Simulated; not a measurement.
# MgSe+ (doublet): wB97M-V, HSE06 over a scan of the distance Se1–Mg2, cc-pVDZ, part 2 of 2

Gaussian basis; cc-pVDZ, all electrons in the functionals. Earlier steps stand in the parts before.

**13. HSE06, 1.928 Å**

Contents of in.yaml:

```yaml
crystal:
  periodic: [false, false, false]
  atoms:
    - {symbol: Se, position_ang: [0.000000, 0.000000, 0.000000]}
    - {symbol: Mg, position_ang: [0.000000, 0.000000, 1.928000]}
basis:
  gaussian: {orbitals: cc-pVDZ}
total_charge: 1
magnetization: {spin_polarized: true, initial_magnetization: 1}
hamiltonian: {xc: {name: HSE06}}
```

On the command line:

```
$ dft run in.yaml --threads 1 --pin off --events-out ev --progress --plain --max-ram 2393MiB
```

Output, shortened:

```text
Functional definition: HSE06
  name "HSE06"
  cite "Heyd, Scuseria & Ernzerhof, J. Chem. Phys. 118, 8207 (2003) doi:10.1063/1.1564060"
  cite "Krukau, Vydrov, Izmaylov & Scuseria, J. Chem. Phys. 125, 224106 (2006) doi:10.1063/1.2404663"
  cite "Heyd & Scuseria, J. Chem. Phys. 120, 7274 (2004) doi:10.1063/1.1668634"
  cite "Ernzerhof & Perdew, J. Chem. Phys. 109, 3313 (1998) doi:10.1063/1.476928"
  cite "Perdew, Burke & Ernzerhof, Phys. Rev. Lett. 77, 3865 (1996) doi:10.1103/PhysRevLett.77.3865"
  parent pbe
[...]
  # The whole range is PBE's own exchange, as in plane waves. The composition of these papers is wPBEh.
[...]
492 factors; integrals over basis functions are off by at most 8.5e-4 eV
53 factors; integrals over basis functions are off by at most 1.7e-6 eV
[...]
mean field -70773.03708072 eV, -2600.8611410290 hartree, gradient 7.1e-5 eV, S^2 0.753548; 3 other end points of the search recorded, 0 dependent functions left out
reference -70773.03711913 eV, -2600.8611424406 hartree; 23, 22 occupied and 22, 23 virtual orbitals, 492 factors
Total energy: -70773.03711913 eV, -2600.8611424406 hartree
```

Wall time 3.4 s (1 thread of Arm Neoverse V1, shared host).

From the report: ⟨S²⟩ of the determinant 0.754 (pure doublet: 0.75).

**14. HSE06, 2.162 Å**

in.yaml, as its differences from that of step 13:

```diff
@@ -4,3 +4,3 @@
     - {symbol: Se, position_ang: [0.000000, 0.000000, 0.000000]}
-    - {symbol: Mg, position_ang: [0.000000, 0.000000, 1.928000]}
+    - {symbol: Mg, position_ang: [0.000000, 0.000000, 2.162000]}
 basis:
```

The command is unchanged.

Output, shortened:

```text
Functional definition: HSE06
  name "HSE06"
  cite "Heyd, Scuseria & Ernzerhof, J. Chem. Phys. 118, 8207 (2003) doi:10.1063/1.1564060"
  cite "Krukau, Vydrov, Izmaylov & Scuseria, J. Chem. Phys. 125, 224106 (2006) doi:10.1063/1.2404663"
  cite "Heyd & Scuseria, J. Chem. Phys. 120, 7274 (2004) doi:10.1063/1.1668634"
  cite "Ernzerhof & Perdew, J. Chem. Phys. 109, 3313 (1998) doi:10.1063/1.476928"
  cite "Perdew, Burke & Ernzerhof, Phys. Rev. Lett. 77, 3865 (1996) doi:10.1103/PhysRevLett.77.3865"
  parent pbe
[...]
  # The whole range is PBE's own exchange, as in plane waves. The composition of these papers is wPBEh.
[...]
492 factors; integrals over basis functions are off by at most 6.9e-4 eV
53 factors; integrals over basis functions are off by at most 1.7e-6 eV
[...]
mean field -70774.56581496 eV, -2600.9173209761 hartree, gradient 3.0e-5 eV, S^2 0.754888; 2 other end points of the search recorded, 0 dependent functions left out
reference -70774.56585408 eV, -2600.9173224136 hartree; 23, 22 occupied and 22, 23 virtual orbitals, 492 factors
Total energy: -70774.56585408 eV, -2600.9173224136 hartree
```

Wall time 3.2 s (1 thread of Arm Neoverse V1, shared host).

From the report: ⟨S²⟩ of the determinant 0.755 (pure doublet: 0.75).

**15. HSE06, 2.369 Å**

in.yaml, as its differences from that of step 14:

```diff
@@ -4,3 +4,3 @@
     - {symbol: Se, position_ang: [0.000000, 0.000000, 0.000000]}
-    - {symbol: Mg, position_ang: [0.000000, 0.000000, 2.162000]}
+    - {symbol: Mg, position_ang: [0.000000, 0.000000, 2.369500]}
 basis:
```

Launched as before.

Output, shortened:

```text
Functional definition: HSE06
  name "HSE06"
  cite "Heyd, Scuseria & Ernzerhof, J. Chem. Phys. 118, 8207 (2003) doi:10.1063/1.1564060"
  cite "Krukau, Vydrov, Izmaylov & Scuseria, J. Chem. Phys. 125, 224106 (2006) doi:10.1063/1.2404663"
  cite "Heyd & Scuseria, J. Chem. Phys. 120, 7274 (2004) doi:10.1063/1.1668634"
  cite "Ernzerhof & Perdew, J. Chem. Phys. 109, 3313 (1998) doi:10.1063/1.476928"
  cite "Perdew, Burke & Ernzerhof, Phys. Rev. Lett. 77, 3865 (1996) doi:10.1103/PhysRevLett.77.3865"
  parent pbe
[...]
  # The whole range is PBE's own exchange, as in plane waves. The composition of these papers is wPBEh.
[...]
493 factors; integrals over basis functions are off by at most 6.3e-4 eV
53 factors; integrals over basis functions are off by at most 1.8e-6 eV
[...]
mean field -70774.87559284 eV, -2600.9287051031 hartree, gradient 7.6e-6 eV, S^2 0.758146; 7 other end points of the search recorded, 0 dependent functions left out
reference -70774.87563182 eV, -2600.9287065356 hartree; 23, 22 occupied and 22, 23 virtual orbitals, 493 factors
Total energy: -70774.87563182 eV, -2600.9287065356 hartree
```

Run time: 7 s. Hardware: 1 thread of Arm Neoverse V1, shared host.

From the report: ⟨S²⟩ of the determinant 0.758 (pure doublet: 0.75).

**16. HSE06, 2.638 Å**

in.yaml, as its differences from that of step 15:

```diff
@@ -4,3 +4,3 @@
     - {symbol: Se, position_ang: [0.000000, 0.000000, 0.000000]}
-    - {symbol: Mg, position_ang: [0.000000, 0.000000, 2.369500]}
+    - {symbol: Mg, position_ang: [0.000000, 0.000000, 2.638000]}
 basis:
```

Launched as before.

Output, shortened:

```text
Functional definition: HSE06
  name "HSE06"
  cite "Heyd, Scuseria & Ernzerhof, J. Chem. Phys. 118, 8207 (2003) doi:10.1063/1.1564060"
  cite "Krukau, Vydrov, Izmaylov & Scuseria, J. Chem. Phys. 125, 224106 (2006) doi:10.1063/1.2404663"
  cite "Heyd & Scuseria, J. Chem. Phys. 120, 7274 (2004) doi:10.1063/1.1668634"
  cite "Ernzerhof & Perdew, J. Chem. Phys. 109, 3313 (1998) doi:10.1063/1.476928"
  cite "Perdew, Burke & Ernzerhof, Phys. Rev. Lett. 77, 3865 (1996) doi:10.1103/PhysRevLett.77.3865"
  parent pbe
[...]
  # The whole range is PBE's own exchange, as in plane waves. The composition of these papers is wPBEh.
[...]
493 factors; integrals over basis functions are off by at most 9.1e-4 eV
53 factors; integrals over basis functions are off by at most 2.0e-6 eV
[...]
mean field -70774.64254430 eV, -2600.9201407272 hartree, gradient 6.7e-6 eV, S^2 0.774582; 11 other end points of the search recorded, 0 dependent functions left out
reference -70774.64258283 eV, -2600.9201421431 hartree; 23, 22 occupied and 22, 23 virtual orbitals, 493 factors
Total energy: -70774.64258283 eV, -2600.9201421431 hartree
```

Run time: 8.5 s. Hardware: 1 thread of Arm Neoverse V1, shared host.

From the report: ⟨S²⟩ of the determinant 0.775 (pure doublet: 0.75).

From 2.369 Å: +0.233 eV.

**17. HSE06, 2.846 Å**

in.yaml, as its differences from that of step 16:

```diff
@@ -4,3 +4,3 @@
     - {symbol: Se, position_ang: [0.000000, 0.000000, 0.000000]}
-    - {symbol: Mg, position_ang: [0.000000, 0.000000, 2.638000]}
+    - {symbol: Mg, position_ang: [0.000000, 0.000000, 2.846000]}
 basis:
```

Launched as before.

Output, shortened:

```text
Functional definition: HSE06
  name "HSE06"
  cite "Heyd, Scuseria & Ernzerhof, J. Chem. Phys. 118, 8207 (2003) doi:10.1063/1.1564060"
  cite "Krukau, Vydrov, Izmaylov & Scuseria, J. Chem. Phys. 125, 224106 (2006) doi:10.1063/1.2404663"
  cite "Heyd & Scuseria, J. Chem. Phys. 120, 7274 (2004) doi:10.1063/1.1668634"
  cite "Ernzerhof & Perdew, J. Chem. Phys. 109, 3313 (1998) doi:10.1063/1.476928"
  cite "Perdew, Burke & Ernzerhof, Phys. Rev. Lett. 77, 3865 (1996) doi:10.1103/PhysRevLett.77.3865"
  parent pbe
[...]
  # The whole range is PBE's own exchange, as in plane waves. The composition of these papers is wPBEh.
[...]
493 factors; integrals over basis functions are off by at most 9.0e-4 eV
53 factors; integrals over basis functions are off by at most 2.2e-6 eV
[...]
mean field -70774.28420921 eV, -2600.9069721557 hartree, gradient 2.8e-6 eV, S^2 0.897608; 17 other end points of the search recorded, 0 dependent functions left out
reference -70774.28424792 eV, -2600.9069735780 hartree; 23, 22 occupied and 22, 23 virtual orbitals, 493 factors
Total energy: -70774.28424792 eV, -2600.9069735780 hartree
```

Run time: 16 s. Hardware: 1 thread of Arm Neoverse V1, shared host.

From the report: ⟨S²⟩ of the determinant 0.898 (pure doublet: 0.75).

From 2.369 Å: +0.591 eV.

**18. HSE06, 3.285 Å**

in.yaml, as its differences from that of step 17:

```diff
@@ -4,3 +4,3 @@
     - {symbol: Se, position_ang: [0.000000, 0.000000, 0.000000]}
-    - {symbol: Mg, position_ang: [0.000000, 0.000000, 2.846000]}
+    - {symbol: Mg, position_ang: [0.000000, 0.000000, 3.285000]}
 basis:
```

The command is unchanged.

Output, shortened:

```text
Functional definition: HSE06
  name "HSE06"
  cite "Heyd, Scuseria & Ernzerhof, J. Chem. Phys. 118, 8207 (2003) doi:10.1063/1.1564060"
  cite "Krukau, Vydrov, Izmaylov & Scuseria, J. Chem. Phys. 125, 224106 (2006) doi:10.1063/1.2404663"
  cite "Heyd & Scuseria, J. Chem. Phys. 120, 7274 (2004) doi:10.1063/1.1668634"
  cite "Ernzerhof & Perdew, J. Chem. Phys. 109, 3313 (1998) doi:10.1063/1.476928"
  cite "Perdew, Burke & Ernzerhof, Phys. Rev. Lett. 77, 3865 (1996) doi:10.1103/PhysRevLett.77.3865"
  parent pbe
[...]
  # The whole range is PBE's own exchange, as in plane waves. The composition of these papers is wPBEh.
[...]
490 factors; integrals over basis functions are off by at most 5.7e-4 eV
54 factors; integrals over basis functions are off by at most 2.1e-6 eV
[...]
mean field -70773.76982703 eV, -2600.8880689592 hartree, gradient 5.5e-6 eV, S^2 1.715354; 14 other end points of the search recorded, 0 dependent functions left out
reference -70773.76986668 eV, -2600.8880704163 hartree; 23, 22 occupied and 22, 23 virtual orbitals, 490 factors
Total energy: -70773.76986668 eV, -2600.8880704163 hartree
```

Wall time 24 s (1 thread of Arm Neoverse V1, shared host).

From the report: ⟨S²⟩ of the determinant 1.715 (pure doublet: 0.75). The determinant of HSE06 (⟨S²⟩ 1.72) is far from a pure spin state, so its energy mixes those of several spin states; that is harmless only where they are near-degenerate.

From 2.369 Å: +1.106 eV.

**19. HSE06, 3.821 Å**

in.yaml, as its differences from that of step 18:

```diff
@@ -4,3 +4,3 @@
     - {symbol: Se, position_ang: [0.000000, 0.000000, 0.000000]}
-    - {symbol: Mg, position_ang: [0.000000, 0.000000, 3.285000]}
+    - {symbol: Mg, position_ang: [0.000000, 0.000000, 3.821000]}
 basis:
```

The command is unchanged.

Output, shortened:

```text
Functional definition: HSE06
  name "HSE06"
  cite "Heyd, Scuseria & Ernzerhof, J. Chem. Phys. 118, 8207 (2003) doi:10.1063/1.1564060"
  cite "Krukau, Vydrov, Izmaylov & Scuseria, J. Chem. Phys. 125, 224106 (2006) doi:10.1063/1.2404663"
  cite "Heyd & Scuseria, J. Chem. Phys. 120, 7274 (2004) doi:10.1063/1.1668634"
  cite "Ernzerhof & Perdew, J. Chem. Phys. 109, 3313 (1998) doi:10.1063/1.476928"
  cite "Perdew, Burke & Ernzerhof, Phys. Rev. Lett. 77, 3865 (1996) doi:10.1103/PhysRevLett.77.3865"
  parent pbe
[...]
  # The whole range is PBE's own exchange, as in plane waves. The composition of these papers is wPBEh.
[...]
490 factors; integrals over basis functions are off by at most 4.1e-4 eV
54 factors; integrals over basis functions are off by at most 2.7e-6 eV
[...]
mean field -70773.50942594 eV, -2600.8784993957 hartree, gradient 8.4e-6 eV, S^2 1.753838; 6 other end points of the search recorded, 0 dependent functions left out
reference -70773.50946707 eV, -2600.8785009072 hartree; 23, 22 occupied and 22, 23 virtual orbitals, 490 factors
Total energy: -70773.50946707 eV, -2600.8785009072 hartree
```

It took 9.5 s on 1 thread of Arm Neoverse V1, shared host.

From the report: ⟨S²⟩ of the determinant 1.754 (pure doublet: 0.75). The determinant of HSE06 (⟨S²⟩ 1.75) is far from a pure spin state, so its energy mixes those of several spin states; that is harmless only where they are near-degenerate.

From 2.369 Å: +1.366 eV.

**20. HSE06, 4.416 Å**

in.yaml, as its differences from that of step 19:

```diff
@@ -4,3 +4,3 @@
     - {symbol: Se, position_ang: [0.000000, 0.000000, 0.000000]}
-    - {symbol: Mg, position_ang: [0.000000, 0.000000, 3.821000]}
+    - {symbol: Mg, position_ang: [0.000000, 0.000000, 4.416000]}
 basis:
```

Same command.

Output, shortened:

```text
Functional definition: HSE06
  name "HSE06"
  cite "Heyd, Scuseria & Ernzerhof, J. Chem. Phys. 118, 8207 (2003) doi:10.1063/1.1564060"
  cite "Krukau, Vydrov, Izmaylov & Scuseria, J. Chem. Phys. 125, 224106 (2006) doi:10.1063/1.2404663"
  cite "Heyd & Scuseria, J. Chem. Phys. 120, 7274 (2004) doi:10.1063/1.1668634"
  cite "Ernzerhof & Perdew, J. Chem. Phys. 109, 3313 (1998) doi:10.1063/1.476928"
  cite "Perdew, Burke & Ernzerhof, Phys. Rev. Lett. 77, 3865 (1996) doi:10.1103/PhysRevLett.77.3865"
  parent pbe
[...]
  # The whole range is PBE's own exchange, as in plane waves. The composition of these papers is wPBEh.
[...]
490 factors; integrals over basis functions are off by at most 3.6e-4 eV
55 factors; integrals over basis functions are off by at most 2.1e-6 eV
[...]
mean field -70773.28636516 eV, -2600.8703020632 hartree, gradient 2.2e-6 eV, S^2 1.753814; 5 other end points of the search recorded, 0 dependent functions left out
reference -70773.28640792 eV, -2600.8703036345 hartree; 23, 22 occupied and 22, 23 virtual orbitals, 490 factors
Total energy: -70773.28640792 eV, -2600.8703036345 hartree
```

Wall time 8 s (1 thread of Arm Neoverse V1, shared host).

From the report: ⟨S²⟩ of the determinant 1.754 (pure doublet: 0.75). The determinant of HSE06 (⟨S²⟩ 1.75) is far from a pure spin state, so its energy mixes those of several spin states; that is harmless only where they are near-degenerate.

From 2.369 Å: +1.589 eV.

**21. HSE06, 5.243 Å**

in.yaml, as its differences from that of step 20:

```diff
@@ -4,3 +4,3 @@
     - {symbol: Se, position_ang: [0.000000, 0.000000, 0.000000]}
-    - {symbol: Mg, position_ang: [0.000000, 0.000000, 4.416000]}
+    - {symbol: Mg, position_ang: [0.000000, 0.000000, 5.243000]}
 basis:
```

Same command.

Output, shortened:

```text
Functional definition: HSE06
  name "HSE06"
  cite "Heyd, Scuseria & Ernzerhof, J. Chem. Phys. 118, 8207 (2003) doi:10.1063/1.1564060"
  cite "Krukau, Vydrov, Izmaylov & Scuseria, J. Chem. Phys. 125, 224106 (2006) doi:10.1063/1.2404663"
  cite "Heyd & Scuseria, J. Chem. Phys. 120, 7274 (2004) doi:10.1063/1.1668634"
  cite "Ernzerhof & Perdew, J. Chem. Phys. 109, 3313 (1998) doi:10.1063/1.476928"
  cite "Perdew, Burke & Ernzerhof, Phys. Rev. Lett. 77, 3865 (1996) doi:10.1103/PhysRevLett.77.3865"
  parent pbe
[...]
  # The whole range is PBE's own exchange, as in plane waves. The composition of these papers is wPBEh.
[...]
490 factors; integrals over basis functions are off by at most 2.2e-4 eV
55 factors; integrals over basis functions are off by at most 2.2e-6 eV
[...]
mean field -70773.12140774 eV, -2600.8642399899 hartree, gradient 5.8e-6 eV, S^2 1.753093; 6 other end points of the search recorded, 0 dependent functions left out
reference -70773.12145235 eV, -2600.8642416293 hartree; 23, 22 occupied and 22, 23 virtual orbitals, 490 factors
Total energy: -70773.12145235 eV, -2600.8642416293 hartree
```

Wall time 11 s (1 thread of Arm Neoverse V1, shared host).

From the report: ⟨S²⟩ of the determinant 1.753 (pure doublet: 0.75). The determinant of HSE06 (⟨S²⟩ 1.75) is far from a pure spin state, so its energy mixes those of several spin states; that is harmless only where they are near-degenerate.

From 2.369 Å: +1.754 eV.

**22. HSE06, 6.485 Å**

in.yaml, as its differences from that of step 21:

```diff
@@ -4,3 +4,3 @@
     - {symbol: Se, position_ang: [0.000000, 0.000000, 0.000000]}
-    - {symbol: Mg, position_ang: [0.000000, 0.000000, 5.243000]}
+    - {symbol: Mg, position_ang: [0.000000, 0.000000, 6.485000]}
 basis:
```

Launched as before.

Output, shortened:

```text
Functional definition: HSE06
  name "HSE06"
  cite "Heyd, Scuseria & Ernzerhof, J. Chem. Phys. 118, 8207 (2003) doi:10.1063/1.1564060"
  cite "Krukau, Vydrov, Izmaylov & Scuseria, J. Chem. Phys. 125, 224106 (2006) doi:10.1063/1.2404663"
  cite "Heyd & Scuseria, J. Chem. Phys. 120, 7274 (2004) doi:10.1063/1.1668634"
  cite "Ernzerhof & Perdew, J. Chem. Phys. 109, 3313 (1998) doi:10.1063/1.476928"
  cite "Perdew, Burke & Ernzerhof, Phys. Rev. Lett. 77, 3865 (1996) doi:10.1103/PhysRevLett.77.3865"
  parent pbe
[...]
  # The whole range is PBE's own exchange, as in plane waves. The composition of these papers is wPBEh.
[...]
490 factors; integrals over basis functions are off by at most 2.3e-4 eV
55 factors; integrals over basis functions are off by at most 2.4e-6 eV
[...]
mean field -70773.05047651 eV, -2600.8616333153 hartree, gradient 6.5e-6 eV, S^2 1.752766; 5 other end points of the search recorded, 0 dependent functions left out
reference -70773.05052313 eV, -2600.8616350284 hartree; 23, 22 occupied and 22, 23 virtual orbitals, 490 factors
Total energy: -70773.05052313 eV, -2600.8616350284 hartree
```

Wall time 15 s (1 thread of Arm Neoverse V1, shared host).

From the report: ⟨S²⟩ of the determinant 1.753 (pure doublet: 0.75). The determinant of HSE06 (⟨S²⟩ 1.75) is far from a pure spin state, so its energy mixes those of several spin states; that is harmless only where they are near-degenerate.

From 2.369 Å: +1.825 eV.

**23. HSE06, 8.248 Å**

in.yaml, as its differences from that of step 22:

```diff
@@ -4,3 +4,3 @@
     - {symbol: Se, position_ang: [0.000000, 0.000000, 0.000000]}
-    - {symbol: Mg, position_ang: [0.000000, 0.000000, 6.485000]}
+    - {symbol: Mg, position_ang: [0.000000, 0.000000, 8.248000]}
 basis:
```

The command is unchanged.

Output, shortened:

```text
Functional definition: HSE06
  name "HSE06"
  cite "Heyd, Scuseria & Ernzerhof, J. Chem. Phys. 118, 8207 (2003) doi:10.1063/1.1564060"
  cite "Krukau, Vydrov, Izmaylov & Scuseria, J. Chem. Phys. 125, 224106 (2006) doi:10.1063/1.2404663"
  cite "Heyd & Scuseria, J. Chem. Phys. 120, 7274 (2004) doi:10.1063/1.1668634"
  cite "Ernzerhof & Perdew, J. Chem. Phys. 109, 3313 (1998) doi:10.1063/1.476928"
  cite "Perdew, Burke & Ernzerhof, Phys. Rev. Lett. 77, 3865 (1996) doi:10.1103/PhysRevLett.77.3865"
  parent pbe
[...]
  # The whole range is PBE's own exchange, as in plane waves. The composition of these papers is wPBEh.
[...]
490 factors; integrals over basis functions are off by at most 1.5e-4 eV
55 factors; integrals over basis functions are off by at most 2.6e-6 eV
[...]
mean field -70773.06648492 eV, -2600.8622216133 hartree, gradient 1.7e-6 eV, S^2 1.752984; 6 other end points of the search recorded, 0 dependent functions left out
reference -70773.06653515 eV, -2600.8622234592 hartree; 23, 22 occupied and 22, 23 virtual orbitals, 490 factors
Total energy: -70773.06653515 eV, -2600.8622234592 hartree
```

Wall time 16 s (1 thread of Arm Neoverse V1, shared host).

From the report: ⟨S²⟩ of the determinant 1.753 (pure doublet: 0.75). The determinant of HSE06 (⟨S²⟩ 1.75) is far from a pure spin state, so its energy mixes those of several spin states; that is harmless only where they are near-degenerate.

From 2.369 Å: +1.809 eV.

**24. Against the wave-function levels**

The yardstick is full CI for this spin, exact in this basis with these frozen cores. It comes from earlier runs at the same points. Energies in eV, counted from 2.369 Å; blanks weren't run or aren't comparable.

```
  level  1.928 Å  2.162 Å  2.369 Å  2.638 Å  2.846 Å  3.285 Å  3.821 Å  4.416 Å  5.243 Å  6.485 Å  8.248 Å
    FCI    2.051    0.385    0.000    0.159    0.461    0.994    1.220    1.395    1.523    1.603    1.636
wB97M-V    1.792    0.285    0.000    0.276    0.681                               1.779    1.862    1.896
  HSE06    1.839    0.310    0.000    0.233    0.591                               1.754    1.825    1.809
```

Largest miss and mean time a point (FCI took 4.3 min a point; shared hosts):

```
  level  largest miss (eV)    where  time a point
wB97M-V             +0.260  8.248 Å          29 s
  HSE06             +0.232  5.243 Å          11 s
```

**25. What came out**

This closing draws on all 2 parts.

| quantity | value |
| --- | --- |
| span of the FCI curve | 2.051 eV |
| largest miss, wB97M-V | +0.260 eV (8.248 Å) |
| largest miss, HSE06 | +0.232 eV (5.243 Å) |

In words: Of the functionals, HSE06 keep the smallest largest miss at the points compared (at most 0.232 eV) and wB97M-V strays most (0.260 eV, at 8.248 Å). wB97M-V, HSE06 clearly break the spin symmetry at some points (⟨S²⟩ up to 1.00 above the pure value), so energy there is bought with a mixed spin. Functionals and the yardstick converge differently with the basis, so part of each miss in cc-pVDZ is the basis.
